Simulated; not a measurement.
# SnO2: a test of stability by relaxation, part 3 of 3

The task, for SnO2: disturb the structure and relax it again.

DFT LDA, scalar-relativistic, plane waves, PAW.

**7. Single point of the disturbed structure**

input.yaml reads:

```yaml
crystal:
  lattice:
    - [4.6212207922, 0.0608582109, -0.0650216645]
    - [0.0736901349, 5.7309008641, -0.0793174666]
    - [-0.0719459132, -0.0724814228, 5.1323178409]
  atoms:
    - { symbol: Sn, position: [0.4189850817, 0.7124850797, 0.6964444279] }
    - { symbol: Sn, position: [-0.0343022088, 0.8035044761, 0.3470390103] }
    - { symbol: Sn, position: [0.5218376744, 0.3639421097, 0.2738200151] }
    - { symbol: Sn, position: [-0.0040450911, 0.1605509602, 0.7480430153] }
    - { symbol: O, position: [0.7282226141, 0.6319747789, 0.0736514852] }
    - { symbol: O, position: [0.1852065734, 0.8678427661, 0.9531027281] }
    - { symbol: O, position: [0.7649857753, 0.8873453575, 0.5658750792] }
    - { symbol: O, position: [0.2585940643, 0.5912243538, 0.3873600589] }
    - { symbol: O, position: [0.8583503149, 0.3885937826, 0.5767095982] }
    - { symbol: O, position: [0.2702027203, 0.0666815184, 0.3946387502] }
    - { symbol: O, position: [0.7915248555, 0.1245773702, 0.122020948] }
    - { symbol: O, position: [0.240437626, 0.4012774467, 0.8612948836] }
basis:
  ecutwfc: 420
kpoints:
  mp_grid: { grid: [6, 4, 4] }
hamiltonian:
  xc: lda
scf:
  occupations: { method: gaussian, width: 0.05 }
output:
  forces: true
  stress: true
  eigenvalues: true
```

Launch:

```
$ dft run input.yaml --threads 2 --pin off --max-ram 5120MiB --backend cpu --events-out ev --progress --plain --runs-dir out
```

Standard output (excerpt; [...] marks lines left out):

```text
Warning: RAYON_NUM_THREADS=2 ignored (pool sized by the plan → 2); use --threads N
[...]
Pseudopotentials: kind: paw
Pseudopotential: Sn, paw, valence charge 14, recommended cutoff 420 eV (normal), Sn.paw
Pseudopotential: O, paw, valence charge 6, recommended cutoff 420 eV (normal), O.paw
Functional definition: SPW92
[...]
Crystal: 12 atoms, lattice volume = 135.847 Å³
Basis set: ecut = 420 eV, 2655 PW (Γ)
[...]
  atom   5  O     -1.18756289    -0.98207617     0.52017789
  atom   6  O     -0.00866339     1.55532269    -1.78388460
  atom   7  O    -16.02991919     6.76921492    19.56805287
  atom   8  O      1.12653333    -1.71971110    -0.56345723
[...]
--- Stress (GPa, compression-positive) ---
       41.639136     -24.423077     -10.897752
      -24.423076      27.455968      22.229150
      -10.897753      22.229150      35.634208
  P = ⅓ Tr σ = 34.9098 GPa (349.098 kbar)
--- Band table (eV; the first three rows and the last of 52) ---
[...]
```

It took 20 s on 2 threads of Oxide Virtual Turin-like (Zen 5), shared host; peak memory 0.62 GiB.

**8. Relaxation of the disturbed structure**

Edit input.yaml of step 7 so:

```diff
@@ -30 +30,6 @@
   eigenvalues: true
+relax:
+  adjacent_minimum: "off"
+  f_tol: 0.01
+  max_steps: 80
+  cell: { stress_tol: 0.1 }
```

Launch:

```
$ dft run input.yaml --threads 2 --pin off --max-ram 5120MiB --backend cpu --events-out ev --progress --plain --runs-dir out
```

Standard output:

```text
Warning: RAYON_NUM_THREADS=2 ignored (pool sized by the plan → 2); use --threads N
[... 7 set-up lines as earlier in the session ...]
Crystal: 12 atoms, lattice volume = 135.847 Å³
Basis set: ecut = 420 eV, 2655 PW (Γ)
Bands: 64, of which v1, the nominal top of the filled ones, is band 52 counted from 1 (51 counted from 0)
[... 1 set-up line as earlier in the session ...]
Space group: P1 (ITA 1), of the structure as read, at distance tolerance 5.1e-5 Å
k-points: 52 of 96 (time reversal used)
[... 10 set-up lines as earlier in the session ...]
SCF iter   1: F=—  HF=-27947.226666 eV  |F-HF|=—  |Δ(HF+E_count)|=         —  Δρ=2.00e-2  dr2=4.68e-1  ethr=1.77e-3  ⟨swp⟩=6.2  Hψ=15622  notcnv=0  defer=88
preconditioner: auto → Kerker (q_TF=auto, 2.609 Å⁻¹)  [metal: Δε(μ)=0.046 eV  Ē_g=18.980 eV  σ=0.050 eV  W_gap=0.42  n_scr=36 (ndim 8)  ℏωp=32.5 eV  f_vac=0.018  D(μ)=0.79/eV (n_scr^D=0)]
SCF iter   2: F=—  HF=-27947.104369 eV  |F-HF|=—  |Δ(HF+E_count)|=   1.22e-1  Δρ=5.88e-3  dr2=3.56e-2  ethr=4.50e-4  ⟨swp⟩=2.1  Hψ=4807  notcnv=0  defer=348
preconditioner: auto → Resta (q_TF=auto, 2.609 Å⁻¹)  ε∞=3.9  [insulator: Δε(μ)=0.097 eV  Ē_g=19.018 eV  σ=0.050 eV  W_gap=0.80  n_scr=36 (ndim 8)  ℏωp=32.5 eV  f_vac=0.018  D(μ)=0.36/eV (n_scr^D=0)  ε∞_Penn≈3.9]
SCF iter   3: F=—  HF=-27947.094419 eV  |F-HF|=—  |Δ(HF+E_count)|=   9.95e-3  Δρ=2.33e-3  dr2=6.61e-3  ethr=3.42e-5  ⟨swp⟩=2.6  Hψ=5664  notcnv=0  defer=348
SCF iter   4: F=—  HF=-27947.093071 eV  |F-HF|=—  |Δ(HF+E_count)|=   1.35e-3  Δρ=1.30e-3  dr2=1.76e-3  ethr=6.35e-6  ⟨swp⟩=2.0  Hψ=4195  notcnv=0  defer=348
SCF iter   5: F=—  HF=-27947.092708 eV  |F-HF|=—  |Δ(HF+E_count)|=   3.63e-4  Δρ=3.21e-4  dr2=1.25e-4  ethr=1.69e-6  ⟨swp⟩=2.0  Hψ=4355  notcnv=0  defer=348
SCF iter   6: F=—  HF=-27947.092701 eV  |F-HF|=—  |Δ(HF+E_count)|=   7.70e-6  Δρ=1.76e-4  dr2=3.58e-5  ethr=1.20e-7  ⟨swp⟩=2.0  Hψ=4549  notcnv=0  defer=348
SCF iter   7: F=—  HF=-27947.092695 eV  |F-HF|=—  |Δ(HF+E_count)|=   6.25e-6  Δρ=5.24e-5  dr2=3.57e-6  ethr=3.45e-8  ⟨swp⟩=2.0  Hψ=4044  notcnv=0  defer=348
SCF iter   8: F=—  HF=-27947.092695 eV  |F-HF|=—  |Δ(HF+E_count)|=   1.96e-8  Δρ=1.62e-5  dr2=3.49e-7  ethr=3.43e-9  ⟨swp⟩=2.0  Hψ=4230  notcnv=0  defer=348
SCF iter   9: F=—  HF=-27947.092695 eV  |F-HF|=—  |Δ(HF+E_count)|=   3.44e-9  Δρ=1.20e-5  dr2=1.71e-7  ethr=9.62e-11  ⟨swp⟩=12.7  Hψ=16988  notcnv=0
SCF iter  10: F=-27947.092695 eV  HF=-27947.092695 eV  |F-HF|=4.50e-9  |Δ(HF+E_count)|=   2.91e-8  Δρ=2.42e-6  dr2=7.58e-9  ethr=9.62e-11  ⟨swp⟩=5.0  Hψ=10769  notcnv=0
SCF 1 converged in 10 iterations: F = -27947.092695 eV  dr2 = 7.58e-9
relax step   1: F+E_penalty+E_count = -27947.09269451 eV  Δ(F+E_penalty+E_count) = +0.000e0 eV  max|allowed force component| = 2.642e1 eV/Å  Δτ_max = 0.0000 Å  P = +34.910 GPa  Ω = 135.847 Å³  (10 SCF iters, dr2 threshold 1.00e-7 eV, accepted)
[... from here on, the SCF cycles and remarks between the steps are left out ...]
relax step   2: F+E_penalty+E_count = -27956.86904154 eV  Δ(F+E_penalty+E_count) = -9.776e0 eV  max|allowed force component| = 7.931e0 eV/Å  Δτ_max = 0.1929 Å  P = +5.205 GPa  Ω = 139.986 Å³  energy of the carried Pulay correction = -3.300e-2 eV  (10 SCF iters, dr2 threshold 1.20e-6 eV, accepted)
relax step   3: F+E_penalty+E_count = -27959.32540100 eV  Δ(F+E_penalty+E_count) = -2.456e0 eV  max|allowed force component| = 3.232e0 eV/Å  Δτ_max = 0.1966 Å  P = +1.612 GPa  Ω = 139.311 Å³  energy of the carried Pulay correction = -2.769e-2 eV  (9 SCF iters, dr2 threshold 1.20e-6 eV, accepted)
relax step   4: F+E_penalty+E_count = -27960.43621020 eV  Δ(F+E_penalty+E_count) = -1.111e0 eV  max|allowed force component| = 9.520e-1 eV/Å  Δτ_max = 0.2000 Å  P = +0.386 GPa  Ω = 139.146 Å³  energy of the carried Pulay correction = -2.639e-2 eV  (8 SCF iters, dr2 threshold 1.20e-6 eV, accepted)
relax step   5: F+E_penalty+E_count = -27960.54506345 eV  Δ(F+E_penalty+E_count) = -1.089e-1 eV  max|allowed force component| = 1.525e-2 eV/Å  Δτ_max = 0.0792 Å  P = +0.037 GPa  Ω = 139.273 Å³  energy of the carried Pulay correction = -2.739e-2 eV  (7 SCF iters, dr2 threshold 1.20e-6 eV, accepted)
relax step   6: F+E_penalty+E_count = -27960.54514970 eV  Δ(F+E_penalty+E_count) = -8.625e-5 eV  max|allowed force component| = 1.672e-3 eV/Å  Δτ_max = 0.0027 Å  P = -0.010 GPa  Ω = 139.279 Å³  energy of the carried Pulay correction = -2.744e-2 eV  (5 SCF iters, dr2 threshold 7.16e-8 eV, accepted)
relax step   7: F+E_penalty+E_count = -27960.57971612 eV  Δ(F+E_penalty+E_count) = -3.457e-2 eV  max|allowed force component| = 4.509e-3 eV/Å  Δτ_max = 0.0000 Å  P = +0.185 GPa  Ω = 139.279 Å³  stress off target by 4.80e-1 GPa  SCF on the basis re-selected at this cell (its energy is not comparable with the rows above)  (7 SCF iters)
relax step   8: F+E_penalty+E_count = -27960.57959827 eV  Δ(F+E_penalty+E_count) = +1.178e-4 eV  max|allowed force component| = 1.162e-3 eV/Å  Δτ_max = 0.0019 Å  P = +0.012 GPa  Ω = 139.382 Å³  energy of the carried Pulay correction = -7.474e-4 eV  (5 SCF iters, dr2 threshold 5.77e-7 eV, accepted)
relax step   9: F+E_penalty+E_count = -27960.58036980 eV  Δ(F+E_penalty+E_count) = -7.715e-4 eV  max|allowed force component| = 9.718e-4 eV/Å  Δτ_max = 0.0000 Å  P = +0.018 GPa  Ω = 139.382 Å³  stress off target by 5.70e-2 GPa  SCF on the basis re-selected at this cell (its energy is not comparable with the rows above)  (5 SCF iters)
basis re-selected at this cell: Δ(F+E_penalty+E_count) = -7.715e-4 eV, ΔP = +0.006 GPa vs the last step (what re-selecting the basis moved, of the pressure what is left beyond the Pulay correction that the steps carried, after the strain that the cell walked since its last selection, with what the two solves' SCF thresholds leave and, on support functions, any second-order correction that the steps lacked; it is no measure of the basis error at this ecutwfc). This SCF's stress stands 5.70e-2 GPa from its target on what of the cell is left free (relax.cell.stress_tol is 1.00e-1 GPa) and its largest allowed force component is 9.72e-4 eV/Å (relax.f_tol is 1.00e-2 eV/Å): within both
SCF converged after 5 iterations
Free energy (F): -27960.580370 eV
Harris-Foulkes:  -27960.580370 eV  (|F-HF|=2.26e-10)
Internal energy: -27960.580370 eV  (E = F + TS)
E sigma→0 (E₀):  -27960.580370 eV
Fermi energy:    9.994195 eV
--- Per-component energies (eV) ---
  E_band       = -216.997920
  E_kinetic    = 2163.610959
  E_local      = -5494.469081  (includes V_loc(G=0)·N_el)
  E_nonlocal   = 301.972380
  E_hartree    = 2865.310518
  E_xc         = -2084.644148
  E_vxc        = -1129.683290  (∫ρ·V_xc dr)
  E_paw        = -17205.139281  (= ΣΔE_a)
  E_vpaw       = -1789.070272  (= ΣTr[D̂ρ^β])
  E_aug_tail   = 0.020005  (compensation charges beyond the density's cutoff)
  E_ewald      = -8509.716686
  E_core_change = 2.474965  (= ΣΔE_core)
  E_smearing   = -0.000000  (= −TS)
  E_closure    = -0.000000  (closes the sum)
  Σ components = -27960.580370   (vs F -27960.580370, Δ=0.00e0)
--- Forces (eV/Å), atoms counted from 1 ---
  atom   1  Sn    -0.00027102    -0.00059383     0.00062705
  atom   2  Sn    -0.00038255    -0.00054281    -0.00012882
  atom   3  Sn     0.00062958    -0.00054528     0.00011366
  atom   4  Sn     0.00075538    -0.00052116     0.00039270
  atom   5  O     -0.00037389     0.00072204    -0.00059268
  atom   6  O     -0.00090471    -0.00056634    -0.00071184
  atom   7  O      0.00072932     0.00034534     0.00041527
  atom   8  O      0.00054084     0.00062088    -0.00013294
  atom   9  O     -0.00083819     0.00022049    -0.00048019
  atom  10  O     -0.00097181     0.00020026    -0.00023147
  atom  11  O      0.00062916     0.00095918     0.00068829
  atom  12  O      0.00045785    -0.00029866     0.00004099
  max |Σ_I F_I| component: 1.20e-7 eV/Å
--- Stress (GPa, compression-positive) ---
        0.048330      -0.010353       0.017654
       -0.010353      -0.013894       0.019293
        0.017654       0.019293       0.020812
  P = ⅓ Tr σ = 0.0184 GPa (0.184 kbar)
--- Band table (eV; the first three rows and the last of 52) ---
  k-point 0: bands = ["-11.3193", "-11.1846", "-11.0948", "-10.7838", "-10.6437", "-10.4829", "-10.3677", "-10.3532", "-10.3093", "-10.2642", "-10.2458", "-10.2339", "-10.2028", "-10.1977", "-10.1549", "-10.1424", "-10.1361", "-10.1318", "-10.1189", "-10.0998", "-9.3806", "-7.5643", "-7.2997", "-7.2175", "-6.9061", "-5.6683", "-5.6070", "-5.4423", "1.2907", "2.2992", "2.4569", "4.0070", "4.4025", "4.7193", "4.9726", "6.2174", "6.2222", "6.3070", "6.4124", "7.0340", "7.1976", "7.2004", "7.7773", "7.8594", "8.1100", "8.3395", "8.6388", "8.6418", "8.6588", "9.0688", "9.1182", "9.2411", "10.7473", "15.4836", "15.5240", "16.0103", "16.2239", "17.1674", "17.9409", "19.2861", "19.3255", "19.4048", "20.0118", "20.4326"]
[... 3 lines left out ...]
--- Relaxed structure (7 steps of the walk, 7 accepted, 2 SCFs on fresh bases) ---
  F+E_penalty+E_count = -27960.58036980 eV   max|allowed force component| = 9.718e-4 eV/Å   (the final SCF, on the basis selected at the relaxed cell)
  cell:  # Å, volume = 139.3818 Å³
    - [4.701464879396474, 0.00022155610008546523, -0.00045467929781851935]
    - [0.00022476889894808326, 5.696368718864894, -0.000735842123541483]
    - [-0.00046702005226824383, -0.0006692869014247732, 5.204447928582901]
  atoms:
    - { symbol: Sn, position: [0.5000410166853646, 0.6672631340172238, 0.7500086651634652] }
    - { symbol: Sn, position: [2.3000596048395746e-5, 0.8327722459623952, 0.24997902919085274] }
    - { symbol: Sn, position: [0.4999538074038092, 0.33274871356358965, 0.24997928977510306] }
    - { symbol: Sn, position: [-1.827718896469387e-5, 0.16723869620567466, 0.7500106608969658] }
    - { symbol: O, position: [0.7310598878022018, 0.6048899438060032, 0.07768127954445303] }
    - { symbol: O, position: [0.2310995359886738, 0.895110004474085, 0.9223877475828507] }
    - { symbol: O, position: [0.7689586199735658, 0.8950450479541309, 0.5776337408944278] }
    - { symbol: O, position: [0.2689280616536557, 0.6049210903087145, 0.4223536053541507] }
    - { symbol: O, position: [0.7310456465629634, 0.39505630152292864, 0.5776603693588019] }
    - { symbol: O, position: [0.23107005882025763, 0.10493609784727836, 0.4223682086825592] }
    - { symbol: O, position: [0.7689128913727726, 0.10489828103266383, 0.07761093776303529] }
    - { symbol: O, position: [0.2689257503296507, 0.3951204432053125, 0.9223264657933348] }
```

Wall time 3.3 min (2 threads of Oxide Virtual Turin-like (Zen 5), shared host); peak memory 0.67 GiB.

The steps of the relaxation:

```csv
step,energy from step 1 (eV/cell),largest force component (eV/Å),pressure (GPa),volume (Å³)
1,0.0000,26.4224,34.91,135.85
2,-9.7763,7.9313,5.21,139.99
3,-12.2327,3.2321,1.61,139.31
4,-13.3435,0.9520,0.39,139.15
5,-13.4524,0.0152,0.04,139.27
6,-13.4525,0.0017,-0.01,139.28
7,-13.4870,0.0045,0.18,139.28
8,-13.4869,0.0012,0.01,139.38
9,-13.4877,0.0010,0.02,139.38
```

Step 1 is the start. Steps 7, 9 each repeat the geometry before them on a plane-wave basis chosen anew, so the energy can jump there without any move.

|  | before | after | change |
| --- | --- | --- | --- |
| a (Å) | 4.622 | 4.701 | +1.7 % |
| b (Å) | 5.732 | 5.696 | -0.6 % |
| c (Å) | 5.133 | 5.204 | +1.4 % |
| α (°) | 91.61 | 90.01 | -1.7 % |
| β (°) | 91.62 | 90.01 | -1.8 % |
| γ (°) | 88.50 | 90.00 | +1.7 % |
| volume (Å³/atom) | 11.32 | 11.62 | +2.6 % |
| shortest distance (Å) | 1.536 | 2.022 | +31.6 % |
| space group (0.01 Å) | P1 | Pbcn | changed |

**9. What came out**

The summary covers parts 1 to 3. Changes of volume or cell count from the first structure of part 1.

```
                                                                           quantity                                    value
                  cost of the disturbance (test of stability by relaxation, step 3)                           208.1 meV/atom
end of the relaxation, from the reference (test of stability by relaxation, step 3)                            -0.0 meV/atom
                        final space group (test of stability by relaxation, step 3)  Pbcn (tolerance 0.05 Å; reference Pbcn)
                            volume change (test of stability by relaxation, step 3)                                  -0.01 %
                  cost of the disturbance (test of stability by relaxation, step 6)                          1124.0 meV/atom
end of the relaxation, from the reference (test of stability by relaxation, step 6)                            +0.0 meV/atom
                        final space group (test of stability by relaxation, step 6)  Pbcn (tolerance 0.05 Å; reference Pbcn)
                            volume change (test of stability by relaxation, step 6)                                  -0.02 %
```

Test of stability by relaxation, step 3: it comes back to the reference (within 1.5 meV/atom), so the structure resists this disturbance. Test of stability by relaxation, step 6: the relaxation returns to the undisturbed structure, within 1.5 meV/atom: a sign of a true local minimum against this disturbance. Where forces pass 15 eV/Å atoms stand far too close, the PAW spheres overlap strongly and those numbers are rough.
